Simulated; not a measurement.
# ThGe: a line through a two-coordinate scan

One line of a two-coordinate grid on ThGe (Fm-3m, No. 225; 2 atoms in the cell): amplitude of mode 5 (160 cm⁻¹) is varied, at amplitude of mode 4 (160 cm⁻¹) = −0.259 Å.

Program: an electronic-structure code. Level of theory: DFT PBEsol, scalar-relativistic, plane waves, PAW. These are calculated values, not measurements.

1 further run of the same task is left out (set aside as unsound or not needed).

### 1 The system as given

Symmetry: Fm-3m, No. 225, cubic system. The conventional cell has a = 6.013 Å, b = 6.013 Å, c = 6.013 Å, α = 90.00°, β = 90.00°, γ = 90.00°. Around Th (site symmetry m-3m) lie 6 Ge at 3.01 Å. Ge (site symmetry m-3m) has 6 Th at 3.01 Å as nearest neighbours.

Coordinates:

```
CELL_PARAMETERS angstrom
0.00000 3.00656 3.00656
3.00656 0.00000 3.00656
3.00656 3.00656 0.00000
ATOMIC_POSITIONS crystal
Th 0.50000 0.50000 0.50000
Ge 0.00000 0.00000 0.00000
```

This cell was relaxed beforehand with the same method: volume 27.18 Å³/atom, gap on the mesh none (metal).

### 2 The scan

The energy is mapped over two normal modes frozen in (zone-centre modes of the cell shown).

- amplitude of mode 4 (160 cm⁻¹), largest displacement: 11 values from −0.259 to 0.259 Å
- amplitude of mode 5 (160 cm⁻¹), largest displacement: 11 values from −0.259 to 0.259 Å

Nothing else is relaxed (the cell and all other modes fixed). Energies count from the relaxed high-symmetry cell. Points are written as (first, second).

The modes come from a phonon run on the reference cell, made beforehand.

The patterns, per unit of each coordinate (Å):

| atom | x1 | y1 | z1 | x2 | y2 | z2 |
| --- | --- | --- | --- | --- | --- | --- |
| Th1 | -0.313 | 0.000 | 0.000 | 0.000 | -0.313 | 0.000 |
| Ge2 | 1.000 | 0.000 | 0.000 | 0.000 | 1.000 | 0.000 |

### 3 Point (−0.259 Å, −0.259 Å)

Contents of input.yaml:

```yaml
crystal:
  lattice:
    - [0.0, 3.006562314, 3.006562314]
    - [3.006562314, 0.0, 3.006562314]
    - [3.006562314, 3.006562314, 0.0]
  atoms:
    - { symbol: Th, position: [0.5, 0.5, 0.5269641694] }
    - { symbol: Ge, position: [0.0, 0.0, -0.0861448967] }
basis:
  ecutwfc: 420
kpoints:
  mp_grid: { grid: [14, 14, 14] }
hamiltonian:
  xc: pbesol
scf:
  occupations: { method: gaussian, width: 0.15 }
output:
  forces: true
  stress: true
  eigenvalues: true
  write_density: true
  write_potential: true
  elf: true
  volumetric_format: npy
```

Command:

```console
> dft run input.yaml --threads 2 --pin off --max-ram 5120MiB --backend cpu --events-out ev --progress --plain --runs-dir out
```

What it wrote:

```text
Warning: RAYON_NUM_THREADS=2 ignored (pool sized by the plan → 2); use --threads N
Engine: dft, aarch64-unknown-linux-gnu
Pseudopotentials: kind: paw
Pseudopotential: Th, paw, valence charge 12, recommended cutoff 420 eV (normal), Th.paw
Pseudopotential: Ge, paw, valence charge 14, recommended cutoff 420 eV (normal), Ge.paw
Functional definition: PBEsol
  exchange = pbesol_x
  correlation = pbesol_c
Crystal: 2 atoms, lattice volume = 54.355 Å³
Basis set: ecut = 420 eV, 1067 PW (Γ), exchange–correlation on 60×60×60 points (8 copies of the dense FFT grid, shifted against one another)
Bands: 17, of which v1, the nominal top of the filled ones, is band 13 counted from 1 (12 counted from 0)
Symmetry: 4 space group operations
Space group: Imm2 (ITA 44), of the structure as read, at distance tolerance 3.8e-5 Å
k-points: 428 of 2744 (time reversal used)
Non-local potential: Th, projectors of the file, l = 0: 3, l = 1: 2, l = 2: 2, l = 3: 3
Non-local potential: Ge, projectors of the file, l = 0: 2, l = 1: 2, l = 2: 3, l = 3: 1
PAW form: soft (Blöchl's): semilocal exchange-correlation on the pseudo side does not see the compensation charge
PAW frozen core: Th, regenerated for the run's functional, and the local potential with it (the file was generated under x = pbe(κ = 0.804, μ = 0.2195149727645171), c = pbe(β = 0.06672455060314922))
PAW frozen core: Ge, regenerated for the run's functional, and the local potential with it (the file was generated under x = pbe(κ = 0.804, μ = 0.2195149727645171), c = pbe(β = 0.06672455060314922))
PAW one-centre angular grid: Th, 590 points (default); XC on 64 Gauss nodes
PAW one-centre angular grid: Ge, 590 points (default); XC on 64 Gauss nodes
Initial density: superposition of atomic densities (neutral atoms: chi_scale 0, normalization atom), corrected by the library's trained network
Initial wavefunctions: pseudopotential atomic-orbital guess
Functional: x = pbesol(κ = 0.804, μ = 0.12345679012345678), c = pbesol(β = 0.046)
SCF iter   1: F=—  HF=-17310.485322 eV  |F-HF|=—  |Δ(HF+E_count)|=         —  Δρ=2.84e-3  dr2=2.69e-3  ethr=1.77e-3  ⟨swp⟩=4.0  Hψ=29671  notcnv=0
preconditioner: auto → Kerker (q_TF=auto, 2.413 Å⁻¹)  [metal: Δε(μ)=0.069 eV  Ē_g=16.789 eV  σ=0.150 eV  W_gap=0.25  n_scr=14 (ndim 8)  ℏωp=24.7 eV  f_vac=0.000  D(μ)=0.24/eV (n_scr^D=0)]
SCF iter   2: F=—  HF=-17310.484445 eV  |F-HF|=—  |Δ(HF+E_count)|=   8.76e-4  Δρ=1.60e-3  dr2=9.22e-4  ethr=1.03e-5  ⟨swp⟩=2.0  Hψ=16263  notcnv=0
SCF iter   3: F=—  HF=-17310.484411 eV  |F-HF|=—  |Δ(HF+E_count)|=   3.38e-5  Δρ=5.00e-4  dr2=1.43e-4  ethr=3.55e-6  ⟨swp⟩=2.2  Hψ=9222  notcnv=0
SCF iter   4: F=—  HF=-17310.484377 eV  |F-HF|=—  |Δ(HF+E_count)|=   3.46e-5  Δρ=1.46e-4  dr2=1.22e-5  ethr=5.51e-7  ⟨swp⟩=2.0  Hψ=12411  notcnv=0
SCF iter   5: F=—  HF=-17310.484376 eV  |F-HF|=—  |Δ(HF+E_count)|=   1.05e-6  Δρ=4.51e-5  dr2=7.87e-7  ethr=4.68e-8  ⟨swp⟩=2.0  Hψ=12413  notcnv=0
SCF iter   6: F=-17310.484375 eV  HF=-17310.484375 eV  |F-HF|=2.95e-10  |Δ(HF+E_count)|=   5.48e-7  Δρ=1.46e-5  dr2=8.78e-8  ethr=3.85e-10  ⟨swp⟩=7.4  Hψ=54419  notcnv=0
SCF 1 converged in 6 iterations: F = -17310.484375 eV  dr2 = 8.78e-8
SCF converged after 6 iterations
Free energy (F): -17310.484375 eV
Harris-Foulkes:  -17310.484375 eV  (|F-HF|=2.95e-10)
Internal energy: -17310.481593 eV  (E = F + TS)
E sigma→0 (E₀):  -17310.482984 eV
Entropy (-TS):   -0.002783 eV (-1.391 meV/atom)
Fermi energy:    12.426418 eV
--- Per-component energies (eV) ---
  E_band       = -121.287162
  E_kinetic    = 338.798598
  E_local      = -2826.674248  (includes V_loc(G=0)·N_el)
  E_nonlocal   = 578.561392
  E_hartree    = 1195.410198
  E_xc         = -462.672981
  E_vxc        = -244.646867  (∫ρ·V_xc dr)
  E_paw        = -13851.157801  (= ΣΔE_a)
  E_vpaw       = -358.147275  (= ΣTr[D̂ρ^β])
  E_aug_tail   = 0.000357  (compensation charges beyond the density's cutoff)
  E_ewald      = -2283.802373
  E_core_change = 1.055265  (= ΣΔE_core)
  E_smearing   = -0.002783  (= −TS)
  E_closure    = -0.000000  (closes the sum)
  Σ components = -17310.484375   (vs F -17310.484375, Δ=0.00e0)
--- Forces (eV/Å), atoms counted from 1 ---
  atom   1  Th    -2.09208994    -2.09208994     0.00000000
  atom   2  Ge     2.09209458     2.09209458     0.00000000
  max |Σ_I F_I| component: 4.63e-6 eV/Å
--- Stress (GPa, compression-positive) ---
        9.852786      -4.754244      -0.000000
       -4.754244       9.852786       0.000000
        0.000000       0.000000      -2.457735
  P = ⅓ Tr σ = 5.7493 GPa (57.493 kbar)
--- Band table (eV; the first three rows and the last of 428) ---
  k-point 0: bands = ["-27.1133", "-11.1003", "-11.0606", "-11.0424", "-11.0308", "-11.0238", "-4.8610", "-4.8196", "-4.7692", "3.3549", "11.5349", "11.6740", "11.9806", "13.0590", "13.5907", "13.6793", "13.8433"]
  k-point 1: bands = ["-27.1120", "-11.1007", "-11.0609", "-11.0423", "-11.0307", "-11.0237", "-4.8629", "-4.8536", "-4.7765", "3.4477", "11.2846", "11.7038", "11.8657", "13.1165", "13.4281", "13.6143", "14.0564"]
  k-point 2: bands = ["-27.1084", "-11.1021", "-11.0617", "-11.0420", "-11.0302", "-11.0234", "-4.9569", "-4.8681", "-4.7856", "3.7103", "10.8183", "11.5671", "11.5847", "13.1889", "13.2800", "13.6374", "14.3385"]
  k-point 427: bands = ["-27.0788", "-11.0971", "-11.0510", "-11.0423", "-11.0233", "-11.0185", "-5.3470", "-5.0899", "-5.0684", "4.3038", "10.2460", "11.6500", "12.3454", "13.2151", "14.4042", "14.5941", "14.6546"]
```

Run time: 21 s. Hardware: 2 threads of Arm Neoverse V2, shared host; peak memory 0.68 GiB.

The maps below are laid out on this run's own conventional cell (a, b, c = 4.252, 6.013, 4.252 Å).

Density in a lattice plane of the grid's cell (edges 4.25 and 4.25 Å, at 0.000 of the third edge), which holds Th and Ge.

Values in e/Å³, 12 rows by 12 columns:
```
53.54 14.58  1.40  0.42  0.23  0.15  0.12  0.15  0.23  0.42  1.40 14.58
17.42  5.56  0.97  0.43  0.31  0.29  0.30  0.29  0.31  0.43  0.97  5.56
 1.51  0.97  0.55  0.45  0.58  0.87  1.02  0.87  0.58  0.45  0.55  0.97
 0.43  0.40  0.38  0.56  1.12  1.51  1.48  1.51  1.12  0.56  0.38  0.40
 0.22  0.22  0.29  0.72  1.45  1.12  0.69  1.12  1.45  0.72  0.29  0.22
 0.13  0.13  0.22  0.73  1.51  0.98  0.56  0.98  1.51  0.73  0.22  0.13
 0.10  0.10  0.17  0.51  1.28  1.50  1.23  1.50  1.28  0.51  0.17  0.10
 0.10  0.10  0.13  0.28  0.69  1.17  1.32  1.17  0.69  0.28  0.13  0.10
 0.16  0.16  0.15  0.18  0.27  0.41  0.48  0.41  0.27  0.18  0.15  0.16
 0.33  0.29  0.23  0.18  0.15  0.15  0.15  0.15  0.15  0.18  0.23  0.29
 1.20  0.78  0.41  0.24  0.15  0.10  0.09  0.10  0.15  0.24  0.41  0.78
12.80  4.38  0.85  0.34  0.18  0.11  0.09  0.11  0.18  0.34  0.85  4.38
```
Columns run along the first of these edges and rows up along the second, over one cell in 12 and 12 even steps from the bottom left corner. Atoms in the plane (fractional): Th at (0.50, 0.53), Ge at (1.00, 0.91).

ELF in the same plane.

Ten even steps from ' ' (0.00) to '@' (0.83):
```
      ::==++**##**==--......--==**##**++==::    
      ::==++****++--::......::--++****++==::    
    ..--==++**++==--::::::::::--==++**++==--..  
....--==++++++========++++++========++++++==--..
======++++++====++**##%%%%%%##**++====++++++====
++++****++====++##%%@@@@@@@@@@%%##++====++****++
####**++====++##%%%%##**++**##%%%%##++====++**##
####**==--==**%%%%##==..  ..==##%%%%**==--==**##
**++==----==##@@@@**..      ..**@@@@##==----==++
==--::::::==##@@@@**..      ..**@@@@##==::::::--
::::....::==##@@@@%%++..  ..++%%@@@@##==::....::
::::......--**%%@@@@%%##**##%%@@@@%%**--......::
--::::....::==##%%@@@@@@@@@@@@@@%%##==::....::::
====----::::--==**%%%%@@@@@@%%%%**==--::::----==
****++++==--::----==++******++==----::--==++++**
**********++==--::::::::::::::::::--==++********
++++++********==--::..........::--==********++++
======++**####**++--::......::--++**####**++====
::::--==++**####**++--::::::--++**####**++==--::
    ..--==++######++--::::::--++######++==--..  
```
Columns run along the first of these edges and rows up along the second, over one cell in 24 and 20 even steps from the bottom left corner. Atoms in the plane (fractional): Th at (0.50, 0.53), Ge at (1.00, 0.91).

Both are smooth fields of the valence electrons: close to the nuclei they are not physical.

Outside the cores ELF peaks at 0.68 beside Ge, off the lines to its neighbours, 1.3 Å from Ge.

Energy on the map's scale: 0.657 eV.

### 4 Grid point (−0.259 Å, −0.207 Å)

Contents of input.yaml:

```yaml
crystal:
  lattice:
    - [0.0, 3.006562314, 3.006562314]
    - [3.006562314, 0.0, 3.006562314]
    - [3.006562314, 3.006562314, 0.0]
  atoms:
    - { symbol: Th, position: [0.4973035831, 0.5026964169, 0.5242677525] }
    - { symbol: Ge, position: [0.0086144897, -0.0086144897, -0.077530407] }
basis:
  ecutwfc: 420
kpoints:
  mp_grid: { grid: [14, 14, 14] }
hamiltonian:
  xc: pbesol
scf:
  occupations: { method: gaussian, width: 0.15 }
output:
  forces: true
  stress: true
  eigenvalues: true
```

Command:

```console
> dft run input.yaml --threads 2 --pin off --max-ram 5120MiB --backend cpu --events-out ev --progress --plain --runs-dir out
```

What it wrote, cut to the lines that bear on the results:

```text
[...]
SCF converged after 6 iterations
Free energy (F): -17310.605198 eV
[...]
E sigma→0 (E₀):  -17310.603640 eV
Entropy (-TS):   -0.003117 eV (-1.558 meV/atom)
Fermi energy:    12.397102 eV
[...]
--- Forces (eV/Å), atoms counted from 1 ---
  atom   1  Th    -2.23389980    -1.48287684     0.00000000
  atom   2  Ge     2.23390842     1.48288319     0.00000000
[...]
--- Stress (GPa, compression-positive) ---
       10.462576      -3.778093       0.000000
       -3.778095       5.829610       0.000000
        0.000000       0.000000      -2.097263
  P = ⅓ Tr σ = 4.7316 GPa (47.316 kbar)
--- Band table (eV; the first three rows and the last of 744) ---
  k-point 0: bands = ["-27.1226", "-11.0863", "-11.0485", "-11.0325", "-11.0250", "-11.0131", "-4.8590", "-4.8123", "-4.7766", "3.3488", "11.6431", "11.7525", "12.0286", "13.0780", "13.5512", "13.6194", "13.8409"]
[...]
```

Wall time 26 s (2 threads of Arm Neoverse V2, shared host); peak memory 0.94 GiB.

On the map this point reads 0.537 eV.

### 5 The run at (−0.259 Å, −0.155 Å)

input.yaml: that of step 4 with these lines changed.

```diff
@@ -6,4 +6,4 @@
   atoms:
-    - { symbol: Th, position: [0.4973035831, 0.5026964169, 0.5242677525] }
-    - { symbol: Ge, position: [0.0086144897, -0.0086144897, -0.077530407] }
+    - { symbol: Th, position: [0.4946071661, 0.5053928339, 0.5215713355] }
+    - { symbol: Ge, position: [0.0172289793, -0.0172289793, -0.0689159174] }
 basis:
```

Command:

```console
> dft run input.yaml --threads 2 --pin off --max-ram 5120MiB --backend cpu --events-out ev --progress --plain --runs-dir out
```

What it wrote, cut to the lines that bear on the results:

```text
Warning: RAYON_NUM_THREADS=2 ignored (pool sized by the plan → 2); use --threads N
[...]
[... 4 set-up lines as earlier in the session ...]
[...]
Crystal: 2 atoms, lattice volume = 54.355 Å³
Basis set: ecut = 420 eV, 1067 PW (Γ), exchange–correlation on 60×60×60 points (8 copies of the dense FFT grid, shifted against one another)
Bands: 17, of which v1, the nominal top of the filled ones, is band 13 counted from 1 (12 counted from 0)
Symmetry: 2 space group operations
Space group: Cm (ITA 8), of the structure as read, at distance tolerance 3.8e-5 Å
k-points: 744 of 2744 (time reversal used)
[...]
SCF iter   1: F=—  HF=-17310.689713 eV  |F-HF|=—  |Δ(HF+E_count)|=         —  Δρ=2.58e-3  dr2=2.27e-3  ethr=1.77e-3  ⟨swp⟩=4.0  Hψ=51475  notcnv=0
[...]
SCF iter   6: F=-17310.688850 eV  HF=-17310.688850 eV  |F-HF|=4.52e-9  |Δ(HF+E_count)|=   4.02e-7  Δρ=1.34e-5  dr2=7.95e-8  ethr=3.85e-10  ⟨swp⟩=6.7  Hψ=60296  notcnv=0
[...]
SCF converged after 6 iterations
Free energy (F): -17310.688850 eV
[...]
E sigma→0 (E₀):  -17310.686979 eV
Entropy (-TS):   -0.003742 eV (-1.871 meV/atom)
Fermi energy:    12.358936 eV
[...]
--- Forces (eV/Å), atoms counted from 1 ---
  atom   1  Th    -2.34084698    -0.99523809     0.00000000
  atom   2  Ge     2.34085905     0.99524224     0.00000000
[...]
--- Stress (GPa, compression-positive) ---
       10.975437      -2.838988       0.000000
       -2.838991       2.729510       0.000000
        0.000000       0.000000      -1.772761
  P = ⅓ Tr σ = 3.9774 GPa (39.774 kbar)
--- Band table (eV; the first three rows and the last of 744) ---
  k-point 0: bands = ["-27.1301", "-11.0829", "-11.0411", "-11.0285", "-11.0251", "-11.0078", "-4.8661", "-4.8004", "-4.7816", "3.3441", "11.7390", "11.8146", "12.0615", "13.1017", "13.5186", "13.5646", "13.8386"]
[...]
```

Run time: 25 s. Hardware: 2 threads of Arm Neoverse V2, shared host; peak memory 0.95 GiB.

Energy on the map's scale: 0.453 eV.

### 6 Grid point (−0.259 Å, −0.104 Å)

input.yaml: that of step 5 with these lines changed.

```diff
@@ -6,4 +6,4 @@
   atoms:
-    - { symbol: Th, position: [0.4946071661, 0.5053928339, 0.5215713355] }
-    - { symbol: Ge, position: [0.0172289793, -0.0172289793, -0.0689159174] }
+    - { symbol: Th, position: [0.4919107492, 0.5080892508, 0.5188749186] }
+    - { symbol: Ge, position: [0.025843469, -0.025843469, -0.0603014277] }
 basis:
```

Command:

```console
> dft run input.yaml --threads 2 --pin off --max-ram 5120MiB --backend cpu --events-out ev --progress --plain --runs-dir out
```

What it wrote, cut to the lines that bear on the results:

```text
Warning: RAYON_NUM_THREADS=2 ignored (pool sized by the plan → 2); use --threads N
[...]
[... 4 set-up lines as earlier in the session ...]
[...]
Crystal: 2 atoms, lattice volume = 54.355 Å³
Basis set: ecut = 420 eV, 1067 PW (Γ), exchange–correlation on 60×60×60 points (8 copies of the dense FFT grid, shifted against one another)
Bands: 17, of which v1, the nominal top of the filled ones, is band 13 counted from 1 (12 counted from 0)
[... 2 set-up lines as earlier in the session ...]
k-points: 744 of 2744 (time reversal used)
[...]
SCF iter   1: F=—  HF=-17310.743667 eV  |F-HF|=—  |Δ(HF+E_count)|=         —  Δρ=2.47e-3  dr2=2.17e-3  ethr=1.77e-3  ⟨swp⟩=4.0  Hψ=51433  notcnv=0
[...]
SCF iter   6: F=-17310.742821 eV  HF=-17310.742821 eV  |F-HF|=3.06e-9  |Δ(HF+E_count)|=   3.59e-7  Δρ=1.24e-5  dr2=7.06e-8  ethr=3.85e-10  ⟨swp⟩=6.6  Hψ=60062  notcnv=0
[...]
SCF converged after 6 iterations
Free energy (F): -17310.742821 eV
[...]
E sigma→0 (E₀):  -17310.740560 eV
Entropy (-TS):   -0.004521 eV (-2.261 meV/atom)
Fermi energy:    12.327480 eV
[...]
--- Forces (eV/Å), atoms counted from 1 ---
  atom   1  Th    -2.41469915    -0.60601279     0.00000000
  atom   2  Ge     2.41471734     0.60601538     0.00000000
[...]
--- Stress (GPa, compression-positive) ---
       11.360294      -1.906588       0.000000
       -1.906590       0.518671       0.000000
        0.000000       0.000000      -1.502660
  P = ⅓ Tr σ = 3.4588 GPa (34.588 kbar)
--- Band table (eV; the first three rows and the last of 744) ---
  k-point 0: bands = ["-27.1357", "-11.0845", "-11.0377", "-11.0286", "-11.0274", "-11.0066", "-4.8732", "-4.7916", "-4.7842", "3.3404", "11.8185", "11.8595", "12.0772", "13.1265", "13.4945", "13.5185", "13.8367"]
[...]
```

Wall time 26 s (2 threads of Arm Neoverse V2, shared host); peak memory 0.95 GiB.

Energy on the map's scale: 0.399 eV.

### 7 The run at (−0.259 Å, −0.052 Å)

input.yaml: that of step 6 with these lines changed.

```diff
@@ -6,4 +6,4 @@
   atoms:
-    - { symbol: Th, position: [0.4919107492, 0.5080892508, 0.5188749186] }
-    - { symbol: Ge, position: [0.025843469, -0.025843469, -0.0603014277] }
+    - { symbol: Th, position: [0.4892143322, 0.5107856678, 0.5161785016] }
+    - { symbol: Ge, position: [0.0344579587, -0.0344579587, -0.051686938] }
 basis:
```

Command:

```console
> dft run input.yaml --threads 2 --pin off --max-ram 5120MiB --backend cpu --events-out ev --progress --plain --runs-dir out
```

What it wrote, cut to the lines that bear on the results:

```text
[...]
SCF converged after 6 iterations
Free energy (F): -17310.772865 eV
[...]
E sigma→0 (E₀):  -17310.770308 eV
Entropy (-TS):   -0.005113 eV (-2.557 meV/atom)
Fermi energy:    12.312550 eV
[...]
--- Forces (eV/Å), atoms counted from 1 ---
  atom   1  Th    -2.45709924    -0.28600835     0.00000000
  atom   2  Ge     2.45711979     0.28600941     0.00000000
[...]
--- Stress (GPa, compression-positive) ---
       11.599639      -0.960968       0.000000
       -0.960970      -0.807845       0.000000
        0.000000       0.000000      -1.316898
  P = ⅓ Tr σ = 3.1583 GPa (31.583 kbar)
--- Band table (eV; the first three rows and the last of 744) ---
  k-point 0: bands = ["-27.1392", "-11.0870", "-11.0364", "-11.0299", "-11.0297", "-11.0066", "-4.8783", "-4.7868", "-4.7851", "3.3382", "11.8746", "11.8868", "12.0791", "13.1465", "13.4796", "13.4864", "13.8354"]
[...]
```

Wall time 25 s (2 threads of Arm Neoverse V2, shared host); peak memory 0.95 GiB.

Energy on the map's scale: 0.369 eV.

### 8 Point (−0.259 Å, 0.000 Å)

input.yaml: that of step 7 with these lines changed.

```diff
@@ -6,4 +6,4 @@
   atoms:
-    - { symbol: Th, position: [0.4892143322, 0.5107856678, 0.5161785016] }
-    - { symbol: Ge, position: [0.0344579587, -0.0344579587, -0.051686938] }
+    - { symbol: Th, position: [0.4865179153, 0.5134820847, 0.5134820847] }
+    - { symbol: Ge, position: [0.0430724484, -0.0430724484, -0.0430724484] }
 basis:
```

Command:

```console
> dft run input.yaml --threads 2 --pin off --max-ram 5120MiB --backend cpu --events-out ev --progress --plain --runs-dir out
```

What it wrote, cut to the lines that bear on the results:

```text
[...]
SCF converged after 6 iterations
Free energy (F): -17310.782497 eV
[...]
E sigma→0 (E₀):  -17310.779846 eV
Entropy (-TS):   -0.005302 eV (-2.651 meV/atom)
Fermi energy:    12.309207 eV
[...]
--- Forces (eV/Å), atoms counted from 1 ---
  atom   1  Th    -2.47063133     0.00000000     0.00000000
  atom   2  Ge     2.47065171     0.00000000     0.00000000
[...]
--- Stress (GPa, compression-positive) ---
       11.682031       0.000000       0.000000
        0.000000      -1.250241       0.000000
        0.000000       0.000000      -1.250241
  P = ⅓ Tr σ = 3.0605 GPa (30.605 kbar)
--- Band table (eV; the first three rows and the last of 244) ---
  k-point 0: bands = ["-27.1404", "-11.0880", "-11.0360", "-11.0305", "-11.0305", "-11.0067", "-4.8802", "-4.7853", "-4.7853", "3.3374", "11.8960", "11.8960", "12.0772", "13.1545", "13.4746", "13.4746", "13.8349"]
[...]
```

Wall time 9.6 s (2 threads of Arm Neoverse V2, shared host); peak memory 0.53 GiB.

Energy on the map's scale: 0.359 eV.

### 9 The line in numbers

| amplitude of mode 5 (160 cm⁻¹), largest displacement (Å) | step | energy (eV) | slope (eV per Å) | pressure (GPa) | band gap on the k-mesh (eV) | largest force on an atom (eV/Å) |
| --- | --- | --- | --- | --- | --- | --- |
| −0.259 | 3 | 0.657 | −2.75 | 5.75 | 0.066 | 2.96 |
| −0.207 | 4 | 0.537 | −1.95 | 4.73 | 0.000 | 2.68 |
| −0.155 | 5 | 0.453 | −1.31 | 3.98 | 0.000 | 2.54 |
| −0.104 | 6 | 0.399 | −0.80 | 3.46 | 0.000 | 2.49 |
| −0.052 | 7 | 0.369 | −0.38 | 3.16 | 0.000 | 2.47 |
| 0.000 | 8 | 0.359 | 0.00 | 3.06 | 0.000 | 2.47 |
| 0.052 | – | 0.369 | 0.38 | 3.16 | 0.000 | 2.47 |
| 0.104 | – | 0.399 | 0.80 | 3.46 | 0.000 | 2.49 |
| 0.155 | – | 0.453 | 1.31 | 3.98 | 0.000 | 2.54 |
| 0.207 | – | 0.537 | 1.95 | 4.73 | 0.000 | 2.68 |
| 0.259 | – | 0.657 | 2.75 | 5.75 | 0.066 | 2.96 |

Energies count from the relaxed high-symmetry cell. Rows without a step come from runs not printed here or follow by symmetry. Slopes come from the forces (and the stress, where the cell changes), not from differences of energies.

What this shows: The lowest point of the line is at 0.000 Å, 0.359 eV from the zero. A fit to energies and slopes at the lowest point and its two neighbours puts the minimum at 0.0000 Å, with a curvature of about 7.1 eV per Å². The highest point computed, at −0.259 Å, lies 0.298 eV above the lowest. The gap on the mesh reads zero on part of the line; semilocal functionals close small gaps early. This is one cut through a surface in two coordinates; the map's lowest point lies off it. A rigid map gives upper bounds: relaxing the other coordinates can only lower a point. The gap on the mesh closes on part of the grid. These runs have no spin-orbit coupling; with Th it would split and shift bands.
